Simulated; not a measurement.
# C₄H₂F₂Sn: trial inputs and their diagnosis

3 inputs were typed for C₄H₂F₂Sn. Each is run as it stands; the log then has to tell whether the result can be used.

Computed with an electronic-structure code, Gaussian basis. Level: the settings change from run to run.

### Step 1. The molecule

An earlier PBE0-D4 in a triple-zeta def2 set relaxation fixed the geometry. Sn takes a core potential in def2 sets; no spin-orbit term is included.

SMILES `C#[C][Sn]([F])([F])[C]#C`, 9 atoms, charge 0, spin multiplicity 1.

Atoms are counted from 1 here; the program's logs count them from 0.

Bond lengths: C1–C2 1.204 Å, C1–H8 1.067 Å, C2–Sn3 2.044 Å, Sn3–F4 1.897 Å, Sn3–F5 1.897 Å, Sn3–C6 2.044 Å, C6–C7 1.204 Å, C7–H9 1.067 Å. Angles: C2–C1–H8 179.9°, C1–C2–Sn3 179.5°, C2–Sn3–F4 108.6°, C2–Sn3–F5 108.6°, C2–Sn3–C6 117.8°, F4–Sn3–F5 103.7°, F4–Sn3–C6 108.6°, F5–Sn3–C6 108.6°, Sn3–C6–C7 179.5°, C6–C7–H9 179.8°.

Geometry (Å):

| atom | x (Å) | y (Å) | z (Å) |
| --- | --- | --- | --- |
| C1 | 1.16427 | -2.66319 | -0.08196 |
| C2 | 0.80078 | -1.54394 | -0.33565 |
| Sn3 | 0.17761 | 0.35816 | -0.74975 |
| F4 | -0.86687 | 0.32293 | -2.33323 |
| F5 | 1.68918 | 1.39842 | -1.23190 |
| C6 | -0.86498 | 1.35482 | 0.69852 |
| C7 | -1.47768 | 1.93338 | 1.55822 |
| H8 | 1.48730 | -3.65533 | 0.14034 |
| H9 | -2.02100 | 2.44835 | 2.31830 |

### Step 2. Input 1

File in.yaml:

```yaml
crystal:
  periodic: [false, false, false]
  atoms:
    - {symbol: C, position_ang: [1.101946, -2.696156, 0.233887]}
    - {symbol: C, position_ang: [0.632585, -1.712725, -0.222607]}
    - {symbol: Sn, position_ang: [-0.003488, 0.102095, -0.481556]}
    - {symbol: F, position_ang: [-1.069292, 0.287381, -2.215266]}
    - {symbol: F, position_ang: [1.654322, 1.426741, -1.273465]}
    - {symbol: C, position_ang: [-0.705319, 1.293151, 0.523531]}
    - {symbol: C, position_ang: [-1.481798, 1.957462, 1.522522]}
    - {symbol: H, position_ang: [1.776825, -3.611693, 0.383522]}
    - {symbol: H, position_ang: [-1.838321, 2.383362, 2.104435]}
basis:
  gaussian: {orbitals: def2-mTZVPP, point_charges: [{charge: -1.00, position_ang: [6.656, -0.537, -0.235]}]}
magnetization: {spin_polarized: true, initial_magnetization: 8}
hamiltonian: {xc: {name: wB97M-V}}
scf: {lower_state_search: light}
output: {forces: true}
```

Launch:

```sh
$ dft run in.yaml --threads 4 --pin off --events-out ev --progress --plain --max-ram 11315MiB
```

Standard output, cut to the lines that bear on the results:

```text
Functional definition: wB97M-V
  name "wB97M-V"
  cite "Mardirossian & Head-Gordon, J. Chem. Phys. 144, 214110 (2016) doi:10.1063/1.4952647"
  cite "Becke, J. Chem. Phys. 107, 8554 (1997) doi:10.1063/1.475007"
  cite "Vydrov & Van Voorhis, J. Chem. Phys. 133, 244103 (2010) doi:10.1063/1.3521275"
  # Of w^i u^j: cxij and so on, Table III.
[...]
  gx(w, u) = 1 - cx + cx01*u + cx10*w
  gss(w, u) = css00 + css04*u^4 + css10*w + css20*w^2 + css43*w^4*u^3
  gos(w, u) = cos00 + cos10*w + (cos20 + cos21*u)*w^2 + (cos60 + cos61*u)*w^6
[...]
      + integral(e_c_pw_mod_opposite_spin*gos(b97_w_opposite, b97_u_opposite)) + vv10(b, c)
1641 factors; integrals over basis functions are off by at most 8.3e-4 eV
365 factors; integrals over basis functions are off by at most 7.5e-6 eV
[...]
mean field -15418.82475266 eV, -566.6313584055 hartree, gradient 5.9e-5 eV, S^2 20.022850; 0 other end points of the search recorded, 0 dependent functions left out
[...]
reference -15418.82481384 eV, -566.6313606537 hartree; 37, 29 occupied and 133, 141 virtual orbitals, 1641 factors
Total energy: -15418.82481384 eV, -566.6313606537 hartree
Atom 0 at     1.101946    -2.696156     0.233887 Å, force    11.190110   -24.287347    11.900438 eV/Å
Atom 1 at     0.632585    -1.712725    -0.222607 Å, force    -9.822351    19.845917   -10.778581 eV/Å
Atom 2 at    -0.003488     0.102095    -0.481556 Å, force     6.725284    -4.675595   -10.748041 eV/Å
Atom 3 at    -1.069292     0.287381    -2.215266 Å, force     0.704653    -0.539951     1.439952 eV/Å
Atom 4 at     1.654322     1.426741    -1.273465 Å, force    -2.182258    -1.775159     1.111778 eV/Å
Atom 5 at    -0.705319     1.293151     0.523531 Å, force    -3.661827     7.528321     5.718501 eV/Å
Atom 6 at    -1.481798     1.957462     1.522522 Å, force     7.950746   -10.681592   -14.549045 eV/Å
Atom 7 at     1.776825    -3.611693     0.383522 Å, force    -0.876001     2.243993    -1.064877 eV/Å
Atom 8 at    -1.838321     2.383362     2.104435 Å, force   -10.026188    12.428578    16.914909 eV/Å
Dipole moment:    -0.024732    -0.891194     1.150935 e Å
```

It took 8.5 s on 4 threads of AMD EPYC 9R45, shared host; peak memory 1.1 GiB.

Diagnosis: The run converged, but a converged run isn't a right one. The spin is set far too high for this molecule. Its coordinates are also moved off the relaxed structure (shortest distance 0.80 Å, against 1.07 Å), and have to be restored too. It asks for 8 unpaired electrons; the ground state has 0. Its energy belongs to an excited spin state, not the ground state. To mend it, set initial_magnetization back to that of the ground state, and remove the point charge.

### Step 3. Input 2

File in.yaml:

```yaml
crystal:
  periodic: [false, false, false]
  atoms:
    - {symbol: C, position_ang: [1.124718, -2.722285, -0.169661]}
    - {symbol: C, position_ang: [0.685757, -1.547652, -0.264260]}
    - {symbol: Sn, position_ang: [0.148819, 0.290874, -0.627403]}
    - {symbol: F, position_ang: [-0.793668, 0.294981, -2.332369]}
    - {symbol: F, position_ang: [1.798579, 1.425036, -1.179533]}
    - {symbol: C, position_ang: [-0.862345, 1.393371, 0.679932]}
    - {symbol: C, position_ang: [-1.550839, 2.085500, 1.412678]}
    - {symbol: H, position_ang: [1.379665, -3.546092, 0.310540]}
    - {symbol: H, position_ang: [-2.158919, 2.363271, 2.316594]}
basis:
  gaussian: {orbitals: ANO-RCC-VTZP}
hamiltonian: {xc: {name: HF}}
correlation: {method: mp2, frozen_orbitals: {C: 9}}
```

The command is unchanged.

Standard output:

```text
Functional definition: HF
  name "HF"
  cite "Fock, Z. Phys. 61, 126 (1930) doi:10.1007/BF01340294"
  parent pbe
  exchange = exact_x
  correlation = 0
Error: "frozen_orbitals" has no count for Sn
```

It took 0.1 s on 4 threads of AMD EPYC 9R45, shared host.

What is wrong: Refused before any calculation. Frozen orbitals are typed for one element alone, and the program wants a count for each. Its coordinates are also moved off the relaxed structure (shortest distance 0.99 Å, against 1.07 Å), and have to be restored too. Fix: leave frozen_orbitals out, or give every element a count that its core really has.

### Step 4. Input 3

File in.yaml:

```yaml
crystal:
  periodic: [false, false, false]
  atoms:
    - {symbol: C, position_ang: [1.164273, -2.663189, -0.081956]}
    - {symbol: C, position_ang: [0.800779, -1.543938, -0.335649]}
    - {symbol: Sn, position_ang: [-0.816871, 0.322928, -2.283232]}
    - {symbol: F, position_ang: [-0.866871, 0.322928, -2.333232]}
    - {symbol: F, position_ang: [1.689177, 1.398421, -1.231900]}
    - {symbol: C, position_ang: [-0.864982, 1.354819, 0.698521]}
    - {symbol: C, position_ang: [-1.477681, 1.933381, 1.558225]}
    - {symbol: H, position_ang: [1.487299, -3.655328, 0.140343]}
    - {symbol: H, position_ang: [-2.021003, 2.448349, 2.318304]}
basis:
  gaussian: {orbitals: def2-mTZVPP}
hamiltonian: {xc: {name: PBE0-DH}}
output: {forces: true}
```

Same command.

Standard output, cut to the lines that bear on the results:

```text
Functional definition: PBE0-DH
  name "PBE0-DH"
  cite "Brémond & Adamo, J. Chem. Phys. 135, 024106 (2011) doi:10.1063/1.3604569"
  cite "Perdew, Burke & Ernzerhof, Phys. Rev. Lett. 77, 3865 (1996) doi:10.1103/PhysRevLett.77.3865"
[...]
1646 factors; integrals over basis functions are off by at most 7.1e-4 eV
[...]
a density is far from that of the atoms, so the factors are made again for it
1729 factors; integrals over basis functions are off by at most 8.5e-4 eV
[...]
mean field 20462.12762544 eV, 751.9693205065 hartree, gradient 1.9e-6 eV, S^2 0.000000; 3 other end points of the search recorded, 0 dependent functions left out; unrestricted orbitals would lower it
10 core orbitals not correlated: weight in the atoms' cores, before any rotation towards them, 0.429 or more for the frozen orbitals, at most 0.162 for the correlated occupied ones
[...]
Total energy: 20457.43507150 eV, 751.7968723300 hartree
Atom 0 at     1.164273    -2.663189    -0.081956 Å, force     0.339373    -1.346049     0.142362 eV/Å
Atom 1 at     0.800779    -1.543938    -0.335649 Å, force    -2.231124     1.911645    -2.319072 eV/Å
Atom 2 at    -0.816871     0.322928    -2.283232 Å, force 413776.104829     1.343208 413786.997906 eV/Å
Atom 3 at    -0.866871     0.322928    -2.333232 Å, force -413771.638094    -0.871632 -413780.370293 eV/Å
Atom 4 at     1.689177     1.398421    -1.231900 Å, force    -2.009276    -0.441093    -1.839770 eV/Å
Atom 5 at    -0.864982     1.354819     0.698521 Å, force    -0.233740    -1.363210    -3.664077 eV/Å
Atom 6 at    -1.477681     1.933381     1.558225 Å, force    -0.746331     0.616240     0.805666 eV/Å
Atom 7 at     1.487299    -3.655328     0.140343 Å, force     0.121942     0.240458     0.189185 eV/Å
Atom 8 at    -2.021003     2.448349     2.318304 Å, force     0.292421    -0.089568     0.058092 eV/Å
Dipole moment:    -1.958481    -0.294701    -2.300208 e Å
```

It took 12 s on 4 threads of AMD EPYC 9R45, shared host; peak memory 0.68 GiB.

What is wrong: It ended without an error, which proves nothing about the input. One atom was put on top of another. The shortest distance is 0.07 Å (Sn3–F4), against 1.07 Å in the relaxed molecule. Its energy is no property of the relaxed molecule. Cure: restore the atom's position.

### Step 5. How the tries ended

| input | level | ended | cause | time |
| --- | --- | --- | --- | --- |
| 1 | wB97M-V/def2-mTZVPP | converged | the spin is set far too high for this molecule | 8.5 s |
| 2 | MP2/ANO-RCC-VTZP | refused | frozen orbitals are typed for one element alone, and the program wants a count for each | 0.1 s |
| 3 | PBE0-DH/def2-mTZVPP | converged | one atom was put on top of another | 12 s |

2 converged, 1 refused. A refusal costs next to no computing time. The dangerous case is the input that converges on a wrong geometry, charge, spin, basis or grid: often only a look at the input shows it.
